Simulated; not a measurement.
# Al2Si3N: one candidate of a structure search, part 2 of 3

The task: take a trial cell of Al2Si3N to zero force and stress.

DFT PBE, scalar-relativistic, plane waves, PAW. Earlier steps stand in the parts before.

### Step 4. Coarse relaxation

input.yaml reads:

```yaml
crystal:
  lattice:
    - [2.55158295, 1.4731571, 4.03458961]
    - [-2.55158295, 1.4731571, 4.03458961]
    - [0.0, -2.9463142, 4.03458961]
  atoms:
    - { symbol: Al, position: [0.62629241, 0.62629241, 0.62629241] }
    - { symbol: Al, position: [0.37370759, 0.37370759, 0.37370759] }
    - { symbol: Si, position: [0.0, 0.5, 0.0] }
    - { symbol: Si, position: [0.5, 0.0, 0.0] }
    - { symbol: Si, position: [0.0, 0.0, 0.5] }
    - { symbol: "N", position: [0.0, 0.0, 0.0] }
basis:
  ecutwfc: 420
kpoints:
  mp_grid: { grid: [6, 6, 6] }
hamiltonian:
  xc: pbe
scf:
  occupations: { method: gaussian, width: 0.1 }
  lower_state_search: "off"
output:
  forces: true
  stress: true
  eigenvalues: true
relax:
  adjacent_minimum: "off"
  f_tol: 0.04
  max_steps: 70
  cell: { stress_tol: 0.4 }
```

Started as:

```console
> dft run input.yaml --threads 1 --pin off --max-ram 2560MiB --backend cpu --events-out ev --progress --plain --runs-dir out
```

Standard output:

```text
Warning: RAYON_NUM_THREADS=1 ignored (pool sized by the plan → 1); use --threads N
Engine: dft, aarch64-unknown-linux-gnu
Pseudopotentials: kind: paw
Pseudopotential: Al, paw, valence charge 3, recommended cutoff 420 eV (normal), Al.paw
Pseudopotential: Si, paw, valence charge 4, recommended cutoff 420 eV (normal), Si.paw
Pseudopotential: N, paw, valence charge 5, recommended cutoff 420 eV (normal), N.paw
Functional definition: PBE
  parameter kappa = 0.804
  parameter beta = 0.06672455060314922
  exchange = pbe_x(kappa = kappa, mu = beta*pi^2/3)
  correlation = pbe_c(beta = beta)
Crystal: 6 atoms, lattice volume = 90.993 Å³
Basis set: ecut = 420 eV, 1795 PW (Γ), exchange–correlation on 72×72×72 points (8 copies of the dense FFT grid, shifted against one another)
Bands: 18, of which v1, the nominal top of the filled ones, is band 12 counted from 1 (11 counted from 0)
Symmetry: 12 space group operations
Space group: R-3m (ITA 166), of the structure as read, at distance tolerance 4.5e-5 Å
k-points: 32 of 216
Non-local potential: Al, projectors of the file, l = 0: 2, l = 1: 2, l = 2: 1
Non-local potential: Si, projectors of the file, l = 0: 2, l = 1: 2, l = 2: 2
Non-local potential: N, projectors of the file, l = 0: 2, l = 1: 2, l = 2: 1
PAW form: soft (Blöchl's): semilocal exchange-correlation on the pseudo side does not see the compensation charge
PAW one-centre angular grid: Al, 110 points (default); XC on 64 Gauss nodes
PAW one-centre angular grid: Si, 110 points (default); XC on 64 Gauss nodes
PAW one-centre angular grid: N, 110 points (default); XC on 64 Gauss nodes
Initial density: superposition of atomic densities (neutral atoms: chi_scale 0, normalization atom), corrected by the library's trained network
Initial wavefunctions: pseudopotential atomic-orbital guess
Functional: x = pbe(κ = 0.804, μ = 0.2195149727645171), c = pbe(β = 0.06672455060314922)
SCF iter   1: F=—  HF=-3361.880850 eV  |F-HF|=—  |Δ(HF+E_count)|=         —  Δρ=2.49e-3  dr2=8.14e-3  ethr=1.77e-3  ⟨swp⟩=6.3  Hψ=3468  notcnv=0
preconditioner: auto → Kerker (q_TF=auto, 2.169 Å⁻¹)  [metal: Δε(μ)=0.085 eV  Ē_g=7.825 eV  σ=0.100 eV  W_gap=0.38  n_scr=14 (ndim 8)  ℏωp=18.7 eV  f_vac=0.000  D(μ)=3.14/eV (n_scr^D=20)]
SCF iter   2: F=—  HF=-3361.880333 eV  |F-HF|=—  |Δ(HF+E_count)|=   5.17e-4  Δρ=1.50e-3  dr2=2.79e-3  ethr=3.54e-5  ⟨swp⟩=1.2  Hψ=882  notcnv=0
SCF iter   3: F=—  HF=-3361.879954 eV  |F-HF|=—  |Δ(HF+E_count)|=   3.79e-4  Δρ=1.58e-4  dr2=4.37e-5  ethr=1.21e-5  ⟨swp⟩=2.7  Hψ=863  notcnv=0
SCF iter   4: F=—  HF=-3361.879941 eV  |F-HF|=—  |Δ(HF+E_count)|=   1.24e-5  Δρ=4.53e-5  dr2=1.78e-6  ethr=1.90e-7  ⟨swp⟩=2.6  Hψ=831  notcnv=0
iter 5 did not close the SCF: its close was put off for the readings that it lacked (scf_convergence_deferred on its scf_iter line)
SCF iter   5: F=-3361.879941 eV  HF=-3361.879941 eV  |F-HF|=7.44e-9  |Δ(HF+E_count)|=   1.83e-7  Δρ=4.82e-6  dr2=2.10e-8  ethr=7.76e-9  ⟨swp⟩=2.6  Hψ=892  notcnv=0
SCF iter   6: F=-3361.879941 eV  HF=-3361.879941 eV  |F-HF|=4.14e-11  |Δ(HF+E_count)|=   5.42e-9  Δρ=5.54e-7  dr2=2.34e-10  ethr=9.12e-11  ⟨swp⟩=5.1  Hψ=2467  notcnv=0
SCF 1 converged in 6 iterations: F = -3361.879941 eV  dr2 = 2.34e-10
relax step   1: F+E_penalty+E_count = -3361.87994120 eV  Δ(F+E_penalty+E_count) = +0.000e0 eV  max|allowed force component| = 4.093e-2 eV/Å  Δτ_max = 0.0000 Å  P = -6.362 GPa  Ω = 90.993 Å³  (6 SCF iters, dr2 threshold 1.00e-7 eV, accepted)
Crystal: 6 atoms, lattice volume = 85.179 Å³
Basis set: ecut = 420 eV, 1693 PW (Γ), exchange–correlation on 72×72×72 points (8 copies of the dense FFT grid, shifted against one another)
Initial density: handed on by an earlier stage of this run
Initial wavefunctions: those handed on with the density
iter 1 solved again at ethr=1.92e-4 eV; its pass at ethr=3.10e-3 eV (dr2=4.41e-2 eV) is discarded
SCF iter   1: F=—  HF=-3362.168701 eV  |F-HF|=—  |Δ(HF+E_count)|=         —  Δρ=4.39e-3  dr2=3.91e-2  ethr=1.92e-4  ⟨swp⟩=1.0  Hψ=4010  notcnv=0
preconditioner: auto → Kerker (q_TF=auto, 2.193 Å⁻¹)  [metal: Δε(μ)=0.025 eV  Ē_g=8.176 eV  σ=0.100 eV  W_gap=0.14  n_scr=14 (ndim 8)  ℏωp=19.3 eV  f_vac=0.000  D(μ)=2.70/eV (n_scr^D=14)]
SCF iter   2: F=—  HF=-3362.161347 eV  |F-HF|=—  |Δ(HF+E_count)|=   7.35e-3  Δρ=2.64e-3  dr2=1.39e-2  ethr=1.70e-4  ⟨swp⟩=1.0  Hψ=576  notcnv=0
SCF iter   3: F=—  HF=-3362.156942 eV  |F-HF|=—  |Δ(HF+E_count)|=   4.41e-3  Δρ=3.54e-4  dr2=1.39e-4  ethr=6.06e-5  ⟨swp⟩=2.2  Hψ=919  notcnv=0
SCF iter   4: F=—  HF=-3362.156916 eV  |F-HF|=—  |Δ(HF+E_count)|=   2.60e-5  Δρ=7.58e-5  dr2=4.05e-6  ethr=6.04e-7  ⟨swp⟩=2.3  Hψ=962  notcnv=0
iter 5 did not close the SCF: its close was put off for the readings that it lacked (scf_convergence_deferred on its scf_iter line)
SCF iter   5: F=-3362.156916 eV  HF=-3362.156916 eV  |F-HF|=6.34e-9  |Δ(HF+E_count)|=   2.86e-7  Δρ=9.64e-6  dr2=7.74e-8  ethr=1.76e-8  ⟨swp⟩=1.7  Hψ=821  notcnv=0
SCF iter   6: F=-3362.156916 eV  HF=-3362.156916 eV  |F-HF|=9.27e-10  |Δ(HF+E_count)|=   1.46e-9  Δρ=1.51e-6  dr2=2.06e-9  ethr=3.36e-10  ⟨swp⟩=2.7  Hψ=2275  notcnv=0
SCF 2 converged in 6 iterations: F = -3362.156916 eV  dr2 = 2.06e-9
relax step   2: F+E_penalty+E_count = -3362.15691587 eV  Δ(F+E_penalty+E_count) = -2.770e-1 eV  max|allowed force component| = 1.489e-2 eV/Å  Δτ_max = 0.0222 Å  P = -1.845 GPa  Ω = 85.179 Å³  energy of the carried Pulay correction = +4.724e-3 eV  (6 SCF iters, dr2 threshold 6.00e-7 eV, accepted)
Crystal: 6 atoms, lattice volume = 81.667 Å³
Basis set: ecut = 420 eV, 1615 PW (Γ), exchange–correlation on 72×72×72 points (8 copies of the dense FFT grid, shifted against one another)
iter 1 solved again at ethr=3.76e-4 eV; its pass at ethr=3.10e-3 eV (dr2=8.65e-2 eV) is discarded
SCF iter   1: F=—  HF=-3362.303921 eV  |F-HF|=—  |Δ(HF+E_count)|=         —  Δρ=6.38e-3  dr2=7.97e-2  ethr=3.76e-4  ⟨swp⟩=1.0  Hψ=4150  notcnv=0
preconditioner: auto → Kerker (q_TF=auto, 2.209 Å⁻¹)  [metal: Δε(μ)=0.055 eV  Ē_g=8.448 eV  σ=0.100 eV  W_gap=0.29  n_scr=14 (ndim 8)  ℏωp=19.7 eV  f_vac=0.000  D(μ)=2.90/eV (n_scr^D=20)]
SCF iter   2: F=—  HF=-3362.288875 eV  |F-HF|=—  |Δ(HF+E_count)|=   1.50e-2  Δρ=3.65e-3  dr2=2.61e-2  ethr=3.46e-4  ⟨swp⟩=1.0  Hψ=576  notcnv=0
SCF iter   3: F=—  HF=-3362.281441 eV  |F-HF|=—  |Δ(HF+E_count)|=   7.43e-3  Δρ=4.46e-4  dr2=1.87e-4  ethr=1.13e-4  ⟨swp⟩=2.5  Hψ=917  notcnv=0
SCF iter   4: F=—  HF=-3362.281387 eV  |F-HF|=—  |Δ(HF+E_count)|=   5.43e-5  Δρ=9.12e-5  dr2=1.05e-5  ethr=8.12e-7  ⟨swp⟩=2.2  Hψ=958  notcnv=0
iter 5 did not close the SCF: its close was put off for the readings that it lacked (scf_convergence_deferred on its scf_iter line)
SCF iter   5: F=-3362.281385 eV  HF=-3362.281385 eV  |F-HF|=2.03e-7  |Δ(HF+E_count)|=   1.68e-6  Δρ=1.87e-5  dr2=3.67e-7  ethr=4.56e-8  ⟨swp⟩=2.5  Hψ=919  notcnv=0
SCF iter   6: F=-3362.281385 eV  HF=-3362.281385 eV  |F-HF|=1.66e-9  |Δ(HF+E_count)|=   8.50e-8  Δρ=2.35e-6  dr2=4.36e-9  ethr=1.59e-9  ⟨swp⟩=3.0  Hψ=2529  notcnv=0
SCF 3 converged in 6 iterations: F = -3362.281385 eV  dr2 = 4.36e-9
relax step   3: F+E_penalty+E_count = -3362.28138493 eV  Δ(F+E_penalty+E_count) = -1.245e-1 eV  max|allowed force component| = 4.105e-2 eV/Å  Δτ_max = 0.0160 Å  P = +2.050 GPa  Ω = 81.667 Å³  energy of the carried Pulay correction = +7.732e-3 eV  (6 SCF iters, dr2 threshold 6.00e-7 eV, accepted)
[... from here on, the SCF cycles and remarks between the steps are left out ...]
relax step   4: F+E_penalty+E_count = -3362.42414922 eV  Δ(F+E_penalty+E_count) = -1.428e-1 eV  max|allowed force component| = 3.095e-1 eV/Å  Δτ_max = 0.0039 Å  P = +3.730 GPa  Ω = 80.600 Å³  energy of the carried Pulay correction = +8.670e-3 eV  (6 SCF iters, dr2 threshold 6.00e-7 eV, accepted)
relax step   5: F+E_penalty+E_count = -3362.59096359 eV  Δ(F+E_penalty+E_count) = -1.668e-1 eV  max|allowed force component| = 3.289e-1 eV/Å  Δτ_max = 0.0751 Å  P = +4.911 GPa  Ω = 80.037 Å³  energy of the carried Pulay correction = +9.170e-3 eV  (6 SCF iters, dr2 threshold 6.00e-7 eV, accepted)
relax step   6: F+E_penalty+E_count = -3362.72552046 eV  Δ(F+E_penalty+E_count) = -1.346e-1 eV  max|allowed force component| = 1.547e0 eV/Å  Δτ_max = 0.0605 Å  P = +4.462 GPa  Ω = 81.575 Å³  energy of the carried Pulay correction = +7.812e-3 eV  (6 SCF iters, dr2 threshold 6.00e-7 eV, accepted)
relax step   7: F+E_penalty+E_count = -3362.85671206 eV  Δ(F+E_penalty+E_count) = -1.312e-1 eV  max|allowed force component| = 9.935e-2 eV/Å  Δτ_max = 0.1006 Å  P = -2.315 GPa  Ω = 88.336 Å³  energy of the carried Pulay correction = +2.121e-3 eV  (6 SCF iters, dr2 threshold 6.00e-7 eV, accepted)
relax step   8: F+E_penalty+E_count = -3362.87406470 eV  Δ(F+E_penalty+E_count) = -1.735e-2 eV  max|allowed force component| = 1.457e-1 eV/Å  Δτ_max = 0.0014 Å  P = -0.219 GPa  Ω = 85.851 Å³  energy of the carried Pulay correction = +4.162e-3 eV  (6 SCF iters, dr2 threshold 6.00e-7 eV, accepted)
relax step   9: F+E_penalty+E_count = -3362.86622322 eV  Δ(F+E_penalty+E_count) = +7.841e-3 eV  max|allowed force component| = 6.948e-2 eV/Å  Δτ_max = 0.0044 Å  P = +1.935 GPa  Ω = 84.811 Å³  energy of the carried Pulay correction = +5.034e-3 eV  (6 SCF iters, dr2 threshold 6.00e-7 eV, rejected (line search))
relax step  10: F+E_penalty+E_count = -3362.87868800 eV  Δ(F+E_penalty+E_count) = -4.623e-3 eV  max|allowed force component| = 2.148e-2 eV/Å  Δτ_max = 0.0050 Å  P = -0.159 GPa  Ω = 86.028 Å³  energy of the carried Pulay correction = +4.015e-3 eV  (6 SCF iters, accepted)
relax step  11: F+E_penalty+E_count = -3362.87899719 eV  Δ(F+E_penalty+E_count) = -3.092e-4 eV  max|allowed force component| = 4.785e-3 eV/Å  Δτ_max = 0.0025 Å  P = +0.028 GPa  Ω = 85.954 Å³  energy of the carried Pulay correction = +4.077e-3 eV  (6 SCF iters, dr2 threshold 4.27e-7 eV, accepted)
relax step  12: F+E_penalty+E_count = -3362.91855604 eV  Δ(F+E_penalty+E_count) = -3.956e-2 eV  max|allowed force component| = 4.775e-3 eV/Å  Δτ_max = 0.0000 Å  P = +0.492 GPa  Ω = 85.954 Å³  stress off target by 7.63e-1 GPa  SCF on the basis re-selected at this cell (its energy is not comparable with the rows above)  (6 SCF iters)
relax step  13: F+E_penalty+E_count = -3362.91995433 eV  Δ(F+E_penalty+E_count) = -1.398e-3 eV  max|allowed force component| = 2.877e-4 eV/Å  Δτ_max = 0.0040 Å  P = +0.059 GPa  Ω = 86.545 Å³  energy of the carried Pulay correction = -4.987e-4 eV  (6 SCF iters, dr2 threshold 6.00e-7 eV, accepted)
Basis set: ecut = 420 eV, 1727 PW (Γ), exchange–correlation on 64×64×64 points (8 copies of the dense FFT grid, shifted against one another)
iter 1 solved again at ethr=2.29e-7 eV; its pass at ethr=3.10e-3 eV (dr2=5.26e-5 eV) is discarded
SCF iter   1: F=—  HF=-3362.920370 eV  |F-HF|=—  |Δ(HF+E_count)|=         —  Δρ=2.40e-5  dr2=7.84e-8  ethr=2.29e-7  ⟨swp⟩=3.0  Hψ=5003  notcnv=0
preconditioner: auto → Kerker (q_TF=auto, 2.188 Å⁻¹)  [metal: Δε(μ)=0.104 eV  Ē_g=8.417 eV  σ=0.100 eV  W_gap=0.48  n_scr=14 (ndim 8)  ℏωp=19.1 eV  f_vac=0.000  D(μ)=2.46/eV (n_scr^D=20)]
SCF iter   2: F=—  HF=-3362.920475 eV  |F-HF|=—  |Δ(HF+E_count)|=   1.05e-4  Δρ=1.20e-5  dr2=1.44e-8  ethr=3.41e-10  ⟨swp⟩=2.0  Hψ=949  notcnv=0
iter 3 did not close the SCF: its close was put off for the readings that it lacked (scf_convergence_deferred on its scf_iter line)
SCF iter   3: F=-3362.920476 eV  HF=-3362.920476 eV  |F-HF|=1.56e-9  |Δ(HF+E_count)|=   8.52e-8  Δρ=1.80e-6  dr2=5.75e-10  ethr=6.27e-11  ⟨swp⟩=2.0  Hψ=930  notcnv=0
iter 4 did not close the SCF: its close was put off for the readings that it lacked (scf_convergence_deferred on its scf_iter line)
SCF iter   4: F=-3362.920476 eV  HF=-3362.920476 eV  |F-HF|=4.91e-11  |Δ(HF+E_count)|=   1.73e-9  Δρ=3.24e-7  dr2=1.70e-11  ethr=2.50e-12  ⟨swp⟩=2.0  Hψ=906  notcnv=0
iter 5 did not close the SCF: its close was put off for the readings that it lacked (scf_convergence_deferred on its scf_iter line)
SCF iter   5: F=-3362.920476 eV  HF=-3362.920476 eV  |F-HF|=0.00e0  |Δ(HF+E_count)|=  5.46e-11  Δρ=3.61e-8  dr2=1.31e-12  ethr=1.00e-12  ⟨swp⟩=1.0  Hψ=576  notcnv=0
iter 6 did not close the SCF: its close was put off for the readings that it lacked (scf_convergence_deferred on its scf_iter line)
SCF iter   6: F=-3362.920476 eV  HF=-3362.920476 eV  |F-HF|=9.09e-13  |Δ(HF+E_count)|=    0.00e0  Δρ=8.26e-9  dr2=8.24e-14  ethr=1.00e-12  ⟨swp⟩=1.0  Hψ=576  notcnv=0
SCF iter   7: F=-3362.920476 eV  HF=-3362.920476 eV  |F-HF|=1.36e-12  |Δ(HF+E_count)|=  1.36e-12  Δρ=1.49e-9  dr2=2.10e-15  ethr=1.00e-12  ⟨swp⟩=1.0  Hψ=1280  notcnv=0
SCF 14 converged in 7 iterations: F = -3362.920476 eV  dr2 = 2.10e-15
relax step  14: F+E_penalty+E_count = -3362.92047558 eV  Δ(F+E_penalty+E_count) = -5.213e-4 eV  max|allowed force component| = 2.131e-4 eV/Å  Δτ_max = 0.0000 Å  P = +0.069 GPa  Ω = 86.545 Å³  stress off target by 1.79e-1 GPa  SCF on the basis re-selected at this cell (its energy is not comparable with the rows above)  (7 SCF iters)
basis re-selected at this cell: Δ(F+E_penalty+E_count) = -5.213e-4 eV, ΔP = +0.010 GPa vs the last step (what re-selecting the basis moved, of the pressure what is left beyond the Pulay correction that the steps carried, after the strain that the cell walked since its last selection, with what the two solves' SCF thresholds leave and, on support functions, any second-order correction that the steps lacked; it is no measure of the basis error at this ecutwfc). The dense FFT grid was sized anew with the basis: this SCF ran on 32×32×32 points, the steps before it on 30×30×30, so part of this shift can come from that change (see relax.cell in the input reference). This SCF's stress stands 1.79e-1 GPa from its target on what of the cell is left free (relax.cell.stress_tol is 4.00e-1 GPa) and its largest allowed force component is 2.13e-4 eV/Å (relax.f_tol is 4.00e-2 eV/Å): within both
SCF converged after 7 iterations
Free energy (F): -3362.920476 eV
Harris-Foulkes:  -3362.920476 eV  (|F-HF|=1.36e-12)
Internal energy: -3362.908162 eV  (E = F + TS)
E sigma→0 (E₀):  -3362.914319 eV
Entropy (-TS):   -0.012314 eV (-2.052 meV/atom)
Fermi energy:    8.968092 eV
--- Per-component energies (eV) ---
  E_band       = 73.276989
  E_kinetic    = 293.291957
  E_local      = -281.719575  (includes V_loc(G=0)·N_el)
  E_nonlocal   = 143.731045
  E_hartree    = 112.165045
  E_xc         = -305.832582
  E_vxc        = -275.366388  (∫ρ·V_xc dr)
  E_paw        = -2597.449587  (= ΣΔE_a)
  E_vpaw       = -30.990240  (= ΣTr[D̂ρ^β])
  E_aug_tail   = 0.000100  (compensation charges beyond the density's cutoff)
  E_ewald      = -727.094566
  E_smearing   = -0.012314  (= −TS)
  E_closure    = 0.000000  (closes the sum)
  Σ components = -3362.920476   (vs F -3362.920476, Δ=0.00e0)
--- Forces (eV/Å), atoms counted from 1 ---
  atom   1  Al    -0.00000000    -0.00000000    -0.00021306
  atom   2  Al     0.00000000     0.00000000     0.00021306
  atom   3  Si     0.00000000    -0.00000000     0.00000000
  atom   4  Si     0.00000000     0.00000000     0.00000000
  atom   5  Si     0.00000000     0.00000000    -0.00000000
  atom   6  N      0.00000000     0.00000000     0.00000000
  max |Σ_I F_I| component: 9.25e-18 eV/Å
--- Stress (GPa, compression-positive) ---
        0.014743      -0.000000      -0.000000
       -0.000000       0.014743       0.000000
       -0.000000       0.000000       0.178746
  P = ⅓ Tr σ = 0.0694 GPa (0.694 kbar)
--- Band table (eV; the first three rows and the last of 32) ---
  k-point 0: bands = ["-6.8334", "-0.9662", "1.5128", "3.0284", "3.0284", "3.0339", "3.0339", "5.6606", "6.2647", "7.4621", "7.4621", "9.5934", "9.5934", "10.2952", "10.2952", "11.8985", "12.6022", "12.8236"]
  k-point 1: bands = ["-6.7485", "-1.1221", "0.9501", "2.4492", "2.9102", "3.3780", "4.8261", "5.0876", "6.2242", "6.8696", "8.3471", "8.6642", "9.1743", "10.1592", "11.4706", "11.6565", "11.7106", "13.6825"]
  k-point 2: bands = ["-6.5594", "-1.6023", "0.5165", "2.4395", "3.0726", "3.6501", "4.6754", "6.1493", "6.3221", "6.7461", "7.4140", "8.1392", "9.5436", "10.0550", "11.0243", "12.6808", "13.1343", "13.5035"]
  k-point 31: bands = ["-5.9416", "-1.6028", "0.9454", "0.9454", "1.2041", "3.4900", "3.5307", "3.5307", "7.1072", "8.7605", "8.7605", "8.7902", "11.1939", "11.1939", "14.3311", "14.3311", "14.4013", "14.6618"]
--- Relaxed structure (12 steps of the walk, 11 accepted, 2 SCFs on fresh bases) ---
  F+E_penalty+E_count = -3362.92047558 eV   max|allowed force component| = 2.131e-4 eV/Å   (the final SCF, on the basis selected at the relaxed cell)
  cell:  # Å, volume = 86.5454 Å³
    - [2.871517468591514, 1.6578713834740233, 3.029915861567138]
    - [-2.871517468591514, 1.6578713834740233, 3.029915861567138]
    - [-6.394362971812337e-17, -3.3157427669480466, 3.029915861567138]
  atoms:
    - { symbol: Al, position: [0.6323305432108053, 0.6323305432108053, 0.6323305432108053] }
    - { symbol: Al, position: [0.36766945678919477, 0.36766945678919477, 0.36766945678919477] }
    - { symbol: Si, position: [2.7755575615628914e-17, 0.5, 0.0] }
    - { symbol: Si, position: [0.5, 2.7755575615628914e-17, 0.0] }
    - { symbol: Si, position: [0.0, 0.0, 0.5] }
    - { symbol: N, position: [-3.344155169735299e-19, -3.3441551697353e-19, -3.3441551697353036e-19] }
```

Run time: 53 s. Hardware: 1 thread of Arm Neoverse V1, shared host; peak memory 0.37 GiB.

Step by step:

```csv
step,E - E(step 1) (eV/cell),largest force component (eV/Å),pressure (GPa),volume (Å³)
1,0.0000,0.0409,-6.36,90.99
2,-0.2770,0.0149,-1.85,85.18
3,-0.4014,0.0411,2.05,81.67
4,-0.5442,0.3095,3.73,80.60
5,-0.7110,0.3289,4.91,80.04
6,-0.8456,1.5474,4.46,81.57
7,-0.9768,0.0994,-2.31,88.34
8,-0.9941,0.1457,-0.22,85.85
9,-0.9863,0.0695,1.93,84.81
10,-0.9987,0.0215,-0.16,86.03
11,-0.9991,0.0048,0.03,85.95
12,-1.0386,0.0048,0.49,85.95
13,-1.0400,0.0003,0.06,86.55
14,-1.0405,0.0002,0.07,86.55
```

Step 1 is the start. Steps 12, 14 each repeat the geometry before them on a plane-wave basis chosen anew, so the energy can jump there without any move. Step 9 was tried and not accepted.

Lengths and angles in the start's conventional setting:

|  | before | after | change |
| --- | --- | --- | --- |
| a (Å) | 5.103 | 5.743 | +12.5 % |
| b (Å) | 5.103 | 5.743 | +12.5 % |
| c (Å) | 12.104 | 9.090 | -24.9 % |
| volume (Å³/atom) | 15.17 | 14.42 | -4.9 % |
| shortest distance (Å) | 2.498 | 2.246 | -10.1 % |
| space group (0.01 Å) | R-3m | R-3m | same |

The run keeps the 12 symmetry operations of the start, so it could not have lowered the symmetry.

### Step 5. Spin check on a coarse mesh

input.yaml reads:

```yaml
crystal:
  lattice:
    - [2.8715174686, 1.6578713835, 3.0299158616]
    - [-2.8715174686, 1.6578713835, 3.0299158616]
    - [0.0, -3.3157427669, 3.0299158616]
  atoms:
    - { symbol: Al, position: [0.6323305432, 0.6323305432, 0.6323305432] }
    - { symbol: Al, position: [0.3676694568, 0.3676694568, 0.3676694568] }
    - { symbol: Si, position: [0.0, 0.5, 0.0] }
    - { symbol: Si, position: [0.5, 0.0, 0.0] }
    - { symbol: Si, position: [0.0, 0.0, 0.5] }
    - { symbol: "N", position: [0.0, 0.0, 0.0], spin: 1.0 }
basis:
  ecutwfc: 420
kpoints:
  mp_grid: { grid: [6, 6, 6] }
hamiltonian:
  xc: pbe
scf:
  occupations: { method: gaussian, width: 0.1 }
  lower_state_search: "off"
output:
  forces: true
  stress: true
  eigenvalues: true
  populations: true
magnetization:
  spin_polarized: true
```

Started as:

```console
> dft run input.yaml --threads 1 --pin off --max-ram 2560MiB --backend cpu --events-out ev --progress --plain --runs-dir out
```

Standard output, shortened:

```text
[...]
SCF converged after 16 iterations
Magnetization: -0.0000 μB (11.5000 up, 11.5000 down)
Absolute magnetization: 0.0000 μB (∫|ρ↑−ρ↓|, with the PAW one-centre terms)
Spin contamination: 0.0000 ħ² per cell (⟨S²⟩ above its minimum at these occupations)
[...]
--- Löwdin populations: 6 sites ---
  site symbol       q [e]    m [muB]
     0     Al      2.8948    -0.0000
     1     Al      2.8948    -0.0000
     2     Si      3.6967    -0.0000
     3     Si      3.6967    -0.0000
     4     Si      3.6967    -0.0000
     5      N      5.7661     0.0000
  spilling = 0.015407 (of n_electrons = 23.000000)
```

It took 13 s on 1 thread of Arm Neoverse V1, shared host; peak memory 0.38 GiB.

By site:

```
atom  Löwdin electrons
 Al1              2.89
 Al2              2.89
 Si3              3.70
 Si4              3.70
 Si5              3.70
  N6              5.77
```

The Löwdin counts miss 0.35 of the 23 electrons, which the atomic orbitals do not span, so they are no charges.

The same cell is solved with trial moments on N. The largest site moment that stays is 0.00 μB and the cell's total 0.00 μB. The workflow keeps spin only above 0.25 μB on a site, so the next run goes without spin.

[end of part 2 of 3]
